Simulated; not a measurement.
# WSi+ (sextet): one geometry, many settings

Aim: run WSi+ (sextet) at one geometry under a spread of methods and options, and see what each costs and gives.

Program: an electronic-structure code, Gaussian basis. Level of theory: the settings change from run to run. These are calculated values, not measurements.

9 further runs of the same task are left out: 2 for a known fault of the program, 1 that didn't finish, 6 set aside as unsound or not needed.

**1. The system**

The geometry is a PBE0/def2-TZVP stationary point (not a proven minimum) of the parent state, kept for this charge and spin. No spin-orbit coupling is included. Elements past krypton take def2 core potentials.

2 atoms, charge 1, spin multiplicity 6.

Atoms are counted from 1 here; the program's logs count them from 0.

Bond lengths: W1–Si2 2.358 Å.

**2. BCCD(T)/def2-SVP**

in.yaml

```yaml
crystal:
  periodic: [false, false, false]
  atoms:
    - {symbol: W, position_ang: [0.000000, 0.000000, 0.000000]}
    - {symbol: Si, position_ang: [0.000000, 0.000000, 2.358200]}
basis:
  gaussian: {orbitals: def2-SVP}
total_charge: 1
magnetization: {spin_polarized: true, initial_magnetization: 5}
hamiltonian: {xc: {name: PBE0}}
correlation: {method: bccd_t, electrons: valence}
```

Command:

```console
dft run in.yaml --threads 1 --pin off --events-out ev --progress --plain --max-ram 2393MiB
```

Output:

```text
Functional definition: PBE0
  name "PBE0"
  cite "Adamo & Barone, J. Chem. Phys. 110, 6158 (1999) doi:10.1063/1.478522"
  cite "Perdew, Burke & Ernzerhof, Phys. Rev. Lett. 77, 3865 (1996) doi:10.1103/PhysRevLett.77.3865"
  parent pbe
  parameter a = 0.25
  parameter kappa = 0.804
  parameter beta = 0.06672455060314922
  exchange = (1 - a)*pbe_x(kappa = kappa, mu = beta*pi^2/3) + a*exact_x
  correlation = pbe_c(beta = beta)
483 factors; integrals over basis functions are off by at most 1.1e-3 eV
mean field evaluation 1: about -9675.1032 eV, gradient 3.5e1 eV
mean field evaluation 2: about -9675.1289 eV, gradient 3.4e1 eV
mean field evaluation 4: about -9683.3415 eV, gradient 9.6e0 eV
mean field evaluation 8: about -9684.2708 eV, gradient 5.8e-1 eV
mean field evaluation 16: about -9684.3191 eV, gradient 5.7e-4 eV
mean field evaluation 32: about -9684.6012 eV, gradient 1.1e0 eV
mean field evaluation 64: about -9675.7130 eV, gradient 1.9e1 eV
mean field evaluation 96: about -9678.8849 eV, gradient 2.1e0 eV
mean field -9684.87803068 eV, -355.9127029813 hartree, gradient 2.2e-6 eV, S^2 8.775979; 5 other end points of the search recorded, 0 dependent functions left out
5 core orbitals not correlated: weight in the atoms' cores, before any rotation towards them, 1.000 or more for the frozen orbitals, at most 0.000 for the correlated occupied ones
reference -9656.56297935 eV, -354.8721440376 hartree; 11, 6 occupied and 34, 39 virtual orbitals, 483 factors
second order -7.92373384 eV of doubles, -0.19304118 eV of singles
cycle   1  -7.67227152 eV  change    4.4e-1 eV  update   1.1e-1
cycle   2  -7.93454474 eV  change   -2.6e-1 eV  update   4.0e-2
cycle   3  -8.00612472 eV  change   -7.2e-2 eV  update   1.8e-2
cycle   4  -8.01128964 eV  change   -5.2e-3 eV  update   9.0e-3
cycle   5  -8.00753624 eV  change    3.8e-3 eV  update   5.3e-3
cycle   6  -8.00829637 eV  change   -7.6e-4 eV  update   2.9e-3
cycle   7  -8.00793215 eV  change    3.6e-4 eV  update   1.4e-3
cycle   8  -8.00756563 eV  change    3.7e-4 eV  update   4.9e-4
cycle   9  -8.00762715 eV  change   -6.2e-5 eV  update   2.3e-4
cycle  10  -8.00756271 eV  change    6.4e-5 eV  update   9.7e-5
cycle  11  -8.00756536 eV  change   -2.6e-6 eV  update   5.0e-5
cycle  12  -8.00757990 eV  change   -1.5e-5 eV  update   2.6e-5
cycle  13  -8.00757655 eV  change    3.4e-6 eV  update   1.6e-5
perturbative correction -0.36295301 eV, -0.0133382770 hartree
Total energy: -9664.93350890 eV, -355.1797553249 hartree
```

It took 11 s on 1 thread of Arm Neoverse V2, shared host.

From the report: ⟨S²⟩ of the determinant 8.776 (pure sextet: 8.75); correlation -8.3705 eV; largest double amplitude 0.07.

**3. CCSD(T)/def2-SVP**

in.yaml, as its differences from that of step 2:

```diff
@@ -8,4 +8,5 @@
 total_charge: 1
-magnetization: {spin_polarized: true, initial_magnetization: 5}
+magnetization: {spin_polarized: false, initial_magnetization: 5}
 hamiltonian: {xc: {name: PBE0}}
-correlation: {method: bccd_t, electrons: valence}
+correlation: {method: ccsd_t, electrons: valence}
+output: {forces: true}
```

The command is unchanged.

Output:

```text
Functional definition: PBE0
  name "PBE0"
  cite "Adamo & Barone, J. Chem. Phys. 110, 6158 (1999) doi:10.1063/1.478522"
  cite "Perdew, Burke & Ernzerhof, Phys. Rev. Lett. 77, 3865 (1996) doi:10.1103/PhysRevLett.77.3865"
  parent pbe
  parameter a = 0.25
  parameter kappa = 0.804
  parameter beta = 0.06672455060314922
  exchange = (1 - a)*pbe_x(kappa = kappa, mu = beta*pi^2/3) + a*exact_x
  correlation = pbe_c(beta = beta)
483 factors; integrals over basis functions are off by at most 1.1e-3 eV
mean field evaluation 1: about -9675.2362 eV, gradient 4.2e1 eV
mean field evaluation 2: about -9675.2617 eV, gradient 4.2e1 eV
mean field evaluation 4: about -9682.5184 eV, gradient 1.6e1 eV
mean field evaluation 8: about -9684.7891 eV, gradient 1.1e0 eV
mean field evaluation 16: about -9684.8021 eV, gradient 1.3e-3 eV
mean field evaluation 32: about -9684.0026 eV, gradient 3.1e-5 eV
mean field evaluation 64: about -9672.1835 eV, gradient 2.3e1 eV
mean field -9684.80210915 eV, -355.9099129168 hartree, gradient 5.2e-6 eV, S^2 8.750000; 4 other end points of the search recorded, 0 dependent functions left out
mean field evaluation 96: about -9655.9889 eV, gradient 2.2e0 eV
unrestricted determinant -9657.10407339 eV, -354.8920288768 hartree, S^2 9.3125
5 core orbitals not correlated: weight in the atoms' cores, before any rotation towards them, 1.000 or more for the frozen orbitals, at most 0.000 for the correlated occupied ones
reference -9656.37949321 eV, -354.8654010463 hartree; 11, 6 occupied and 34, 39 virtual orbitals, 483 factors
second order -8.04060444 eV of doubles, -0.28217295 eV of singles
cycle   1  -7.83413088 eV  change    4.9e-1 eV  update   1.1e-1
cycle   2  -8.12373497 eV  change   -2.9e-1 eV  update   4.2e-2
cycle   3  -8.19593533 eV  change   -7.2e-2 eV  update   1.7e-2
cycle   4  -8.19592367 eV  change    1.2e-5 eV  update   6.2e-3
cycle   5  -8.19433967 eV  change    1.6e-3 eV  update   3.1e-3
cycle   6  -8.19506872 eV  change   -7.3e-4 eV  update   1.3e-3
cycle   7  -8.19482398 eV  change    2.4e-4 eV  update   6.2e-4
cycle   8  -8.19487308 eV  change   -4.9e-5 eV  update   2.8e-4
cycle   9  -8.19492834 eV  change   -5.5e-5 eV  update   1.4e-4
cycle  10  -8.19486324 eV  change    6.5e-5 eV  update   7.3e-5
cycle  11  -8.19490139 eV  change   -3.8e-5 eV  update   3.6e-5
cycle  12  -8.19489315 eV  change    8.2e-6 eV  update   1.6e-5
cycle  13  -8.19489826 eV  change   -5.1e-6 eV  update   7.8e-6
cycle  14  -8.19489238 eV  change    5.9e-6 eV  update   4.0e-6
cycle  15  -8.19489178 eV  change    6.0e-7 eV  update   1.9e-6
cycle  16  -8.19489178 eV  change   8.6e-10 eV  update   9.6e-7
cycle  17  -8.19489234 eV  change   -5.6e-7 eV  update   4.4e-7
cycle  18  -8.19489244 eV  change   -1.0e-7 eV  update   1.7e-7
perturbative correction -0.35657583 eV, -0.0131039201 hartree
the calculation of the forces begins
Total energy: -9664.93096148 eV, -355.1796617090 hartree
Atom 0 at     0.000000     0.000000     0.000000 Å, force    -0.000000    -0.000000    -1.335719 eV/Å
Atom 1 at     0.000000     0.000000     2.358200 Å, force    -0.000000     0.000000     1.335719 eV/Å
Dipole moment:    -0.000000    -0.000000     0.258039 e Å
```

Run time: 18 s. Hardware: 1 thread of Arm Neoverse V2, shared host.

From the report: correlation -8.5515 eV; T1 0.016; largest double amplitude 0.07. The orbitals are Kohn-Sham ones, so correlation energy and T1 don't compare with those on Hartree-Fock orbitals.

**4. BCCD(T) on UHF/def2-SVP**

in.yaml

```yaml
crystal:
  periodic: [false, false, false]
  atoms:
    - {symbol: W, position_ang: [0.000000, 0.000000, 0.000000]}
    - {symbol: Si, position_ang: [0.000000, 0.000000, 2.358200]}
basis:
  gaussian: {orbitals: def2-SVP}
total_charge: 1
magnetization: {spin_polarized: true, initial_magnetization: 5}
correlation: {method: bccd_t, electrons: outside_noble_gas}
scf: {lower_state_search: full}
```

Launched as before.

Output:

```text
Functional definition: HF
  name "HF"
  cite "Fock, Z. Phys. 61, 126 (1930) doi:10.1007/BF01340294"
  parent pbe
  exchange = exact_x
  correlation = 0
483 factors; integrals over basis functions are off by at most 1.1e-3 eV
mean field evaluation 1: about -9652.0426 eV, gradient 2.2e1 eV
mean field evaluation 2: about -9652.0473 eV, gradient 2.2e1 eV
mean field evaluation 4: about -9655.5659 eV, gradient 3.3e0 eV
mean field evaluation 8: about -9655.4927 eV, gradient 9.4e-1 eV
mean field evaluation 16: about -9657.0243 eV, gradient 3.8e-6 eV
mean field evaluation 32: about -9657.1041 eV, gradient 1.3e-6 eV
mean field evaluation 64: about -9655.2635 eV, gradient 2.6e-4 eV
mean field evaluation 96: about -9650.6869 eV, gradient 1.1e-1 eV
mean field evaluation 128: about -9655.2635 eV, gradient 1.2e-4 eV
mean field evaluation 160: about -9656.9593 eV, gradient 1.3e-2 eV
mean field evaluation 192: about -9655.6573 eV, gradient 6.4e-2 eV
mean field evaluation 224: about -9657.0751 eV, gradient 1.1e0 eV
mean field evaluation 256: about -9655.2613 eV, gradient 1.0e-1 eV
mean field evaluation 288: about -9655.2647 eV, gradient 4.6e-1 eV
mean field evaluation 320: about -9657.0243 eV, gradient 1.5e-2 eV
mean field evaluation 352: about -9654.3276 eV, gradient 1.1e0 eV
mean field evaluation 384: about -9494.6792 eV, gradient 4.4e2 eV
mean field evaluation 416: about -9625.7034 eV, gradient 4.4e2 eV
mean field evaluation 448: about -9657.0748 eV, gradient 5.0e-1 eV
mean field evaluation 480: about -9653.7493 eV, gradient 3.4e-4 eV
mean field evaluation 512: about -9655.6259 eV, gradient 8.7e-1 eV
mean field evaluation 544: about -9657.0243 eV, gradient 6.0e-3 eV
mean field evaluation 576: about -9656.8294 eV, gradient 1.7e0 eV
mean field evaluation 608: about -9655.4251 eV, gradient 2.2e-1 eV
mean field evaluation 640: about -9654.8610 eV, gradient 1.4e-3 eV
mean field evaluation 672: about -9654.7989 eV, gradient 3.1e0 eV
mean field evaluation 704: about -9655.2508 eV, gradient 1.3e0 eV
mean field evaluation 736: about -9655.6231 eV, gradient 1.8e0 eV
mean field evaluation 768: about -9655.2155 eV, gradient 1.4e-1 eV
mean field evaluation 800: about -9655.2306 eV, gradient 7.1e-1 eV
mean field evaluation 832: about -9655.5855 eV, gradient 5.4e-1 eV
mean field evaluation 864: about -9655.2516 eV, gradient 1.5e-1 eV
mean field evaluation 896: about -9655.3064 eV, gradient 3.6e-1 eV
mean field evaluation 928: about -9654.2393 eV, gradient 5.5e0 eV
mean field evaluation 960: about -9655.2113 eV, gradient 1.6e0 eV
mean field evaluation 992: about -9655.1957 eV, gradient 4.9e-1 eV
mean field evaluation 1024: about -9656.9558 eV, gradient 3.2e-2 eV
mean field evaluation 1056: about -9653.7422 eV, gradient 3.5e-2 eV
mean field -9657.10407339 eV, -354.8920288768 hartree, gradient 1.3e-6 eV, S^2 9.312520; 36 other end points of the search recorded, 0 dependent functions left out
determinant -9657.10407339 eV, -354.8920288768 hartree, with singles and doubles -9661.24532073 eV, -355.0442169095 hartree
determinant -9657.02428516 eV, -354.8890967136 hartree, with singles and doubles -9660.86334914 eV, -355.0301797124 hartree
determinant -9656.95930891 eV, -354.8867088803 hartree, with singles and doubles -9661.42925917 eV, -355.0509765224 hartree
determinant -9655.66189165 eV, -354.8390296753 hartree, with singles and doubles -9660.67772810 eV, -355.0233582649 hartree
determinant -9655.65751713 eV, -354.8388689149 hartree, with singles and doubles -9660.73738525 eV, -355.0255506249 hartree
determinant -9655.47716513 eV, -354.8322411011 hartree, with singles and doubles -9659.26260406 eV, -354.9713534160 hartree
determinant -9655.40779959 eV, -354.8296919643 hartree, with singles and doubles -9659.14638227 eV, -354.9670823437 hartree
determinant -9655.32131952 eV, -354.8265138806 hartree, with singles and doubles -9659.21993216 eV, -354.9697852524 hartree
determinant -9655.28038809 eV, -354.8250096781 hartree, with singles and doubles -9659.20231243 eV, -354.9691377392 hartree
determinant -9655.26354705 eV, -354.8243907816 hartree, with singles and doubles -9659.17836640 eV, -354.9682577391 hartree
determinant -9655.26164903 eV, -354.8243210303 hartree, with singles and doubles -9659.15231951 eV, -354.9673005334 hartree
determinant -9654.86101906 eV, -354.8095981506 hartree, with singles and doubles -9658.68419327 eV, -354.9500972112 hartree
determinant -9653.74929556 eV, -354.7687430655 hartree, with singles and doubles -9657.72760012 eV, -354.9149430614 hartree
determinant -9657.10407339 eV, -354.8920288768 hartree, with singles and doubles -9661.41064290 eV, -355.0502923872 hartree
determinant -9656.95930891 eV, -354.8867088803 hartree, with singles and doubles -9661.43359929 eV, -355.0511360189 hartree
9 core orbitals not correlated: weight in the atoms' cores, before any rotation towards them, 0.999 or more for the frozen orbitals, at most 0.001 for the correlated occupied ones
reference -9656.95930891 eV, -354.8867088803 hartree; 7, 2 occupied and 34, 39 virtual orbitals, 483 factors
second order -3.72832051 eV of doubles, -0.00000000 eV of singles
cycle   1  -4.44317799 eV  change    3.1e-2 eV  update   2.1e-2
cycle   2  -4.45157435 eV  change   -8.4e-3 eV  update   6.1e-3
cycle   3  -4.44681777 eV  change    4.8e-3 eV  update   4.1e-3
cycle   4  -4.44432141 eV  change    2.5e-3 eV  update   2.6e-3
cycle   5  -4.44453745 eV  change   -2.2e-4 eV  update   1.3e-3
cycle   6  -4.44464479 eV  change   -1.1e-4 eV  update   6.1e-4
cycle   7  -4.44457771 eV  change    6.7e-5 eV  update   2.8e-4
cycle   8  -4.44450786 eV  change    7.0e-5 eV  update   1.5e-4
cycle   9  -4.44450227 eV  change    5.6e-6 eV  update   8.3e-5
cycle  10  -4.44452057 eV  change   -1.8e-5 eV  update   3.9e-5
cycle  11  -4.44453330 eV  change   -1.3e-5 eV  update   1.7e-5
cycle  12  -4.44452803 eV  change    5.3e-6 eV  update   6.5e-6
perturbative correction -0.23648991 eV, -0.0086908439 hartree
Total energy: -9661.64032685 eV, -355.0587331165 hartree
```

Wall time 20 s (1 thread of Arm Neoverse V2, shared host).

From the report: ⟨S²⟩ of the determinant 8.824 (pure sextet: 8.75); correlation -4.6810 eV; largest double amplitude 0.08.

**5. CISD/def2-SVPD**

in.yaml

```yaml
crystal:
  periodic: [false, false, false]
  atoms:
    - {symbol: W, position_ang: [0.000000, 0.000000, 0.000000]}
    - {symbol: Si, position_ang: [0.000000, 0.000000, 2.358200]}
basis:
  gaussian: {orbitals: def2-SVPD}
total_charge: 1
magnetization: {spin_polarized: false, initial_magnetization: 5}
correlation: {active_space: {ras: {orbitals: [2, 5, 43], electrons: 9, max_holes: 2, max_particles: 2}, fixed_orbitals: true}}
output: {forces: true}
```

The command is unchanged.

Output:

```text
Functional definition: HF
  name "HF"
  cite "Fock, Z. Phys. 61, 126 (1930) doi:10.1007/BF01340294"
  parent pbe
  exchange = exact_x
  correlation = 0
550 factors; integrals over basis functions are off by at most 6.8e-4 eV
mean field evaluation 1: about -9654.8071 eV, gradient 1.6e1 eV
mean field evaluation 2: about -9654.8112 eV, gradient 1.6e1 eV
mean field evaluation 4: about -9656.5156 eV, gradient 7.0e0 eV
mean field evaluation 8: about -9656.8702 eV, gradient 5.5e-1 eV
mean field evaluation 16: about -9656.8751 eV, gradient 1.3e-6 eV
mean field evaluation 32: about -9653.7099 eV, gradient 3.5e-5 eV
mean field evaluation 64: about -9655.7800 eV, gradient 7.0e-1 eV
mean field evaluation 96: about -9655.7040 eV, gradient 3.5e-6 eV
mean field evaluation 128: about -9655.0451 eV, gradient 5.1e-3 eV
mean field -9656.87507059 eV, -354.8836131793 hartree, gradient 1.3e-6 eV, S^2 8.750000; 15 other end points of the search recorded, 0 dependent functions left out
reference -9656.87507059 eV, -354.8836131793 hartree; 16, 11 occupied and 43, 48 virtual orbitals, 550 factors
state -9661.21061655 eV, -355.0429415545 hartree
the calculation of the forces begins
Total energy: -9661.21061655 eV, -355.0429415545 hartree
Atom 0 at     0.000000     0.000000     0.000000 Å, force     0.000000    -0.000000    -1.209475 eV/Å
Atom 1 at     0.000000     0.000000     2.358200 Å, force    -0.000000     0.000000     1.209475 eV/Å
Dipole moment:    -0.000000    -0.000000     0.157681 e Å
```

Wall time 21 s (1 thread of Arm Neoverse V2, shared host); peak memory 0.31 GiB.

From the report: 93,299 determinants.

[end of part 1 of 2]
